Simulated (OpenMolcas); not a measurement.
# Ru²⁺ among point charges: CASSCF levels and susceptibility

Aim: the splitting of the states of Ru²⁺ in the field of 6 point charges, its lowest levels with spin-orbit coupling and its magnetic susceptibility.

Method: state-averaged CASSCF, spin-orbit coupling by RASSI with atomic mean-field integrals. Code: OpenMolcas 26.06.

1 further run of the same task is left out (it didn't finish).

## (1) What is computed

- Species: Ru²⁺ (ruthenium, Z = 44, 42 electrons)
- Basis: ANO-RCC-VDZP [6s5p3d1f], 43 functions
- Scalar Hamiltonian: DKH2, point nucleus
- Inactive shells: 1s 2s 2p 3s 3p 3d 4s 4p
- Active space: 6 electrons in 5 orbitals (4d)
- Some configurations of this space: 4d⁶
- Orbitals: optimised for each spin and parity, averaged over all roots

The outer shells:

4d6
```
4d [↑↓][↑ ][↑ ][↑ ][↑ ]
```

The ion sits among 6 point charges of -1.7 e arranged as a tetragonal octahedron (D4h), 1.97 Å from the ion, with the axial distance 2.187 Å. The active orbitals were held to one l.

Each step is its own input file, run in one work folder so that later steps find the files of earlier ones. Labels, J, g values, rates, χT and fits are worked out afterwards by a script from the matrices that RASSI stores. The input lists half of the charges; inversion (Group=XYZ) makes the rest.

## (2) GATEWAY and SEWARD: basis and integrals

The input, a.inp:

```
&GATEWAY
Coord
1

Ru 0.0 0.0 0.0
Basis=ANO-RCC-VDZP
Group=XYZ
NoMove
AngMom=0.0 0.0 0.0
AMFI
XField
3 Angstrom 0
1.970000 0.000000 0.000000 -1.700000
0.000000 1.970000 0.000000 -1.700000
0.000000 0.000000 2.186700 -1.700000
&SEWARD
```

The run is started by

```sh
OMP_NUM_THREADS=1 MOLCAS_MEM=1689 MOLCAS_PROJECT=a pymolcas a.inp > a.log
```

The log of the run:

```text
Basis set label: RU.ANO-RCC...6S5P3D1F.

      Electronic valence basis set:
      ------------------
      Associated Effective Charge  44.000000 au
      Associated Actual Charge     44.000000 au
      Nuclear Model: Point charge

      Shell  nPrim  nBasis  Cartesian Spherical Contaminant
         s      21       6        X
         p      18       5        X
         d      13       3                 X
         f       6       1                 X
                  Relativistic Douglas-Kroll-Hess integrals:
                    - DKH order of Hamiltonian: 2
                    - DKH order of Properties : 0
                  Atomic mean-field integrals
```

## (3) Reference wave functions, quintets of even parity, 5 roots

The input, a.inp:

```
&RASSCF
FileOrb=start.orb
Symmetry=1
Spin=5
nActEl=6 0 0
Inactive=9 9
Ras2=5 0
CIRoot=5 5 1
SDav=5
CIMx=300
Iter=120 100
PrWF=0.3
OrbListing=Nothing
MaxOrb=0
SupSym
1
15 4 5 6 7 8 10 11 12 13 14 17 18 19 20 21
0
>>> COPY $Project.JobIph JOB001
```

start.orb holds the contracted functions of the basis, ordered by shell, or the orbitals of the step before.

The log of the run:

```text
Wave function specifications:
      -----------------------------

      Number of closed shell electrons          36
      Number of electrons in active shells       6
      Max number of holes in RAS1 space          0
      Max nr of electrons in RAS3 space          0
      Number of inactive orbitals               18
      Number of active orbitals                  5
      Number of secondary orbitals              20
      Spin quantum number                      2.0
      State symmetry                             1
Orbital specifications:
      -----------------------

      Symmetry species                           1   2
                                                ag  au
      Frozen orbitals                            0   0
      Inactive orbitals                          9   9
      Active orbitals                            5   0
      RAS1 orbitals                              0   0
      RAS2 orbitals                              5   0
      RAS3 orbitals                              0   0
      Secondary orbitals                         7  13
      Deleted orbitals                           0   0
      Number of basis functions                 21  22
      Number of CSFs                             5
      Number of root(s) required                 5
      Iter CI   SX   CI       RASSCF       Energy    max ROT     max BLB   max BLB  Level Ln srch  Step   QN
          iter iter root      energy       change     param      element    value   shift minimum  type update
 Nr of preliminary CI iterations:   1
      Total energies have been shifted. Add                -4000.00 au
        1   1    6    0  -531.83430138    0.00E+00   1.23E-01*  14  21 1  1.96E-01*  0.00   0.00    SX    NO
        2   1    6    0  -531.87044861   -3.61E-02*  4.89E-02    9  15 2  9.18E-02*  0.00   0.00    SX    NO
        3   1    6    0  -531.87686962   -6.42E-03*  2.53E-02    7  13 2 -4.84E-02*  0.00   0.00    SX    NO
        4   1    6    0  -531.87918009   -2.31E-03*  1.67E-02    9  15 2  3.09E-02*  0.00   0.00    SX    NO
        5   1    6    0  -531.88000733   -8.27E-04*  6.09E-03    7  13 2 -1.90E-02*  0.00   0.61    QN   YES
        6   1    5    0  -531.88054823   -5.41E-04*  2.38E-04    7  13 2 -5.49E-04*  0.00   1.03    QN   YES
        7   1    3    0  -531.88054882   -5.92E-07*  1.02E-05   14  21 1  1.39E-05   0.00   1.00    QN   YES
        8   1    3    0  -531.88054882   -6.36E-10   2.48E-06    9  19 2 -2.83E-06   0.00   1.25    QN   YES
      Convergence after  8 iterations
        9   1    3    0  -531.88054882   -3.09E-11   2.48E-06    9  15 2 -1.33E-07   0.00   1.25    QN   YES
      Natural orbitals and occupation numbers for root  1
      sym 1:   1.000000   2.000000   1.000000   1.000000   1.000000
      Natural orbitals and occupation numbers for root  2
      sym 1:   1.000000   1.000000   1.000000   2.000000   1.000000
      Natural orbitals and occupation numbers for root  3
      sym 1:   2.000000   1.000000   1.000000   1.000000   1.000000
::    RASSCF root number  1 Total energy:  -4531.90715301
::    RASSCF root number  2 Total energy:  -4531.90715301
::    RASSCF root number  3 Total energy:  -4531.89239361
::    RASSCF root number  4 Total energy:  -4531.86348738
::    RASSCF root number  5 Total energy:  -4531.83255711
```

## (4) CASSCF: triplets of even parity, 45 roots

The input, a.inp:

```
&RASSCF
FileOrb=start.orb
Symmetry=1
Spin=3
nActEl=6 0 0
Inactive=9 9
Ras2=5 0
CIRoot=45 45 1
SDav=45
CIMx=300
Iter=120 100
PrWF=0.3
OrbListing=Nothing
MaxOrb=0
SupSym
1
15 4 5 6 7 8 10 11 12 13 14 17 18 19 20 21
0
>>> COPY $Project.JobIph JOB002
```

The log of the run:

```text
Wave function specifications:
      -----------------------------

      Number of closed shell electrons          36
      Number of electrons in active shells       6
      Max number of holes in RAS1 space          0
      Max nr of electrons in RAS3 space          0
      Number of inactive orbitals               18
      Number of active orbitals                  5
      Number of secondary orbitals              20
      Spin quantum number                      1.0
      State symmetry                             1
Orbital specifications:
      -----------------------

      Symmetry species                           1   2
                                                ag  au
      Frozen orbitals                            0   0
      Inactive orbitals                          9   9
      Active orbitals                            5   0
      RAS1 orbitals                              0   0
      RAS2 orbitals                              5   0
      RAS3 orbitals                              0   0
      Secondary orbitals                         7  13
      Deleted orbitals                           0   0
      Number of basis functions                 21  22
      Number of CSFs                            45
      Number of root(s) required                45
      Iter CI   SX   CI       RASSCF       Energy    max ROT     max BLB   max BLB  Level Ln srch  Step   QN
          iter iter root      energy       change     param      element    value   shift minimum  type update
 Nr of preliminary CI iterations:   1
      Total energies have been shifted. Add                -4000.00 au
        1   1    4    0  -531.76517297    0.00E+00  -8.96E-03   14  21 1 -1.32E-02*  0.00   0.00    SX    NO
        2   1    6    0  -531.76549477   -3.22E-04*  4.13E-03    7  15 2 -1.01E-02*  0.00   0.00    SX    NO
        3   1    5    0  -531.76556002   -6.52E-05*  2.82E-03    8  13 2  4.92E-03*  0.00   0.00    SX    NO
        4   1    5    0  -531.76558449   -2.45E-05*  1.75E-03    7  15 2 -3.35E-03*  0.00   0.00    SX    NO
        5   1    5    0  -531.76559434   -9.85E-06*  6.82E-04    7  15 2  2.09E-03*  0.00   0.61    QN   YES
        6   1    3    0  -531.76560095   -6.61E-06*  2.15E-06   14  21 1 -4.51E-06   0.00   1.00    QN   YES
        7   1    2    0  -531.76560095   -5.91E-11   1.26E-07    7  12 2  5.75E-07   0.00   1.04    QN   YES
      Convergence after  7 iterations
        8   1    2    0  -531.76560095    2.73E-12   1.26E-07    7  12 2  6.74E-08   0.00   1.04    QN   YES
      Natural orbitals and occupation numbers for root  1
      sym 1:   1.930884   1.052471   1.026892   1.936001   0.053752
      Natural orbitals and occupation numbers for root  2
      sym 1:   1.026892   1.930884   1.052471   1.936001   0.053752
      Natural orbitals and occupation numbers for root  3
      sym 1:   1.879070   1.879070   1.000238   1.093362   0.148262
::    RASSCF root number  1 Total energy:  -4531.86764472
::    RASSCF root number  2 Total energy:  -4531.86764472
::    RASSCF root number  3 Total energy:  -4531.86174595
::    RASSCF root number  4 Total energy:  -4531.85652573
::    RASSCF root number  5 Total energy:  -4531.83546168
::    RASSCF root number  6 Total energy:  -4531.83546168
::    RASSCF root number  7 Total energy:  -4531.82979344
::    RASSCF root number  8 Total energy:  -4531.82490180
::    RASSCF root number  9 Total energy:  -4531.82490180
::    RASSCF root number 10 Total energy:  -4531.82073208
::    RASSCF root number 11 Total energy:  -4531.81908822
::    RASSCF root number 12 Total energy:  -4531.81908822
::    RASSCF root number 13 Total energy:  -4531.80706651
::    RASSCF root number 14 Total energy:  -4531.80557722
::    RASSCF root number 15 Total energy:  -4531.80392842
::    RASSCF root number 16 Total energy:  -4531.80392842
::    RASSCF root number 17 Total energy:  -4531.80192753
::    RASSCF root number 18 Total energy:  -4531.79244421
::    RASSCF root number 19 Total energy:  -4531.79244421
::    RASSCF root number 20 Total energy:  -4531.78491845
::    RASSCF root number 21 Total energy:  -4531.78236231
::    RASSCF root number 22 Total energy:  -4531.77898416
::    RASSCF root number 23 Total energy:  -4531.77683632
::    RASSCF root number 24 Total energy:  -4531.77683632
::    RASSCF root number 25 Total energy:  -4531.76529910
::    RASSCF root number 26 Total energy:  -4531.76209854
::    RASSCF root number 27 Total energy:  -4531.75796264
::    RASSCF root number 28 Total energy:  -4531.75533374
::    RASSCF root number 29 Total energy:  -4531.75483033
::    RASSCF root number 30 Total energy:  -4531.75483033
```

## (5) CASSCF: singlets of even parity, 50 roots

The input, a.inp:

```
&RASSCF
FileOrb=start.orb
Symmetry=1
Spin=1
nActEl=6 0 0
Inactive=9 9
Ras2=5 0
CIRoot=50 50 1
SDav=50
CIMx=300
Iter=120 100
PrWF=0.3
OrbListing=Nothing
MaxOrb=0
SupSym
1
15 4 5 6 7 8 10 11 12 13 14 17 18 19 20 21
0
>>> COPY $Project.JobIph JOB003
```

The log of the run:

```text
Wave function specifications:
      -----------------------------

      Number of closed shell electrons          36
      Number of electrons in active shells       6
      Max number of holes in RAS1 space          0
      Max nr of electrons in RAS3 space          0
      Number of inactive orbitals               18
      Number of active orbitals                  5
      Number of secondary orbitals              20
      Spin quantum number                      0.0
      State symmetry                             1
Orbital specifications:
      -----------------------

      Symmetry species                           1   2
                                                ag  au
      Frozen orbitals                            0   0
      Inactive orbitals                          9   9
      Active orbitals                            5   0
      RAS1 orbitals                              0   0
      RAS2 orbitals                              5   0
      RAS3 orbitals                              0   0
      Secondary orbitals                         7  13
      Deleted orbitals                           0   0
      Number of basis functions                 21  22
      Number of CSFs                            50
      Number of root(s) required                50
      Iter CI   SX   CI       RASSCF       Energy    max ROT     max BLB   max BLB  Level Ln srch  Step   QN
          iter iter root      energy       change     param      element    value   shift minimum  type update
 Nr of preliminary CI iterations:   1
      Total energies have been shifted. Add                -4000.00 au
        1   1    4    0  -531.70833972    0.00E+00  -4.23E-03   14  21 1 -6.07E-03*  0.00   0.00    SX    NO
        2   1    5    0  -531.70841862   -7.89E-05*  2.05E-03    7  15 2 -5.03E-03*  0.00   0.00    SX    NO
        3   1    5    0  -531.70843473   -1.61E-05*  1.40E-03    9  14 2  2.47E-03*  0.00   0.00    SX    NO
        4   1    5    0  -531.70844089   -6.16E-06*  8.77E-04    7  15 2 -1.69E-03*  0.00   0.00    SX    NO
        5   1    5    0  -531.70844340   -2.51E-06*  3.43E-04    7  15 2  1.06E-03*  0.00   0.61    QN   YES
        6   1    3    0  -531.70844512   -1.72E-06*  7.86E-07   14  21 1 -1.51E-06   0.00   1.00    QN   YES
        7   1    2    0  -531.70844512   -8.19E-12   8.38E-08    7  12 2  3.11E-07   0.00   1.08    QN   YES
      Convergence after  7 iterations
        8   1    2    0  -531.70844512   -3.64E-12   8.38E-08    9  15 1  1.38E-08   0.00   1.08    QN   YES
      Natural orbitals and occupation numbers for root  1
      sym 1:   1.955886   1.966166   1.966166   0.071092   0.040690
      Natural orbitals and occupation numbers for root  2
      sym 1:   1.972056   0.910183   1.882993   1.101459   0.133310
      Natural orbitals and occupation numbers for root  3
      sym 1:   1.972056   1.101459   1.882993   0.910183   0.133310
::    RASSCF root number  1 Total energy:  -4531.86493217
::    RASSCF root number  2 Total energy:  -4531.83174628
::    RASSCF root number  3 Total energy:  -4531.83174628
::    RASSCF root number  4 Total energy:  -4531.82287327
::    RASSCF root number  5 Total energy:  -4531.80613298
::    RASSCF root number  6 Total energy:  -4531.79393345
::    RASSCF root number  7 Total energy:  -4531.79393345
::    RASSCF root number  8 Total energy:  -4531.79295863
::    RASSCF root number  9 Total energy:  -4531.78785231
::    RASSCF root number 10 Total energy:  -4531.78013195
::    RASSCF root number 11 Total energy:  -4531.77472812
::    RASSCF root number 12 Total energy:  -4531.77472812
::    RASSCF root number 13 Total energy:  -4531.77033948
::    RASSCF root number 14 Total energy:  -4531.76260108
::    RASSCF root number 15 Total energy:  -4531.76042986
::    RASSCF root number 16 Total energy:  -4531.76042986
::    RASSCF root number 17 Total energy:  -4531.75539130
::    RASSCF root number 18 Total energy:  -4531.75176864
::    RASSCF root number 19 Total energy:  -4531.74751793
::    RASSCF root number 20 Total energy:  -4531.74751793
::    RASSCF root number 21 Total energy:  -4531.74333914
::    RASSCF root number 22 Total energy:  -4531.73997740
::    RASSCF root number 23 Total energy:  -4531.73375423
::    RASSCF root number 24 Total energy:  -4531.72991882
::    RASSCF root number 25 Total energy:  -4531.72991882
::    RASSCF root number 26 Total energy:  -4531.71515802
::    RASSCF root number 27 Total energy:  -4531.70950560
::    RASSCF root number 28 Total energy:  -4531.70950560
::    RASSCF root number 29 Total energy:  -4531.70874891
::    RASSCF root number 30 Total energy:  -4531.70632495
```

[end of part 1 of 2]

Run time: the OpenMolcas run behind this needed 24 s (wall time) on one thread of Arm Neoverse V1. The host was shared with other jobs.
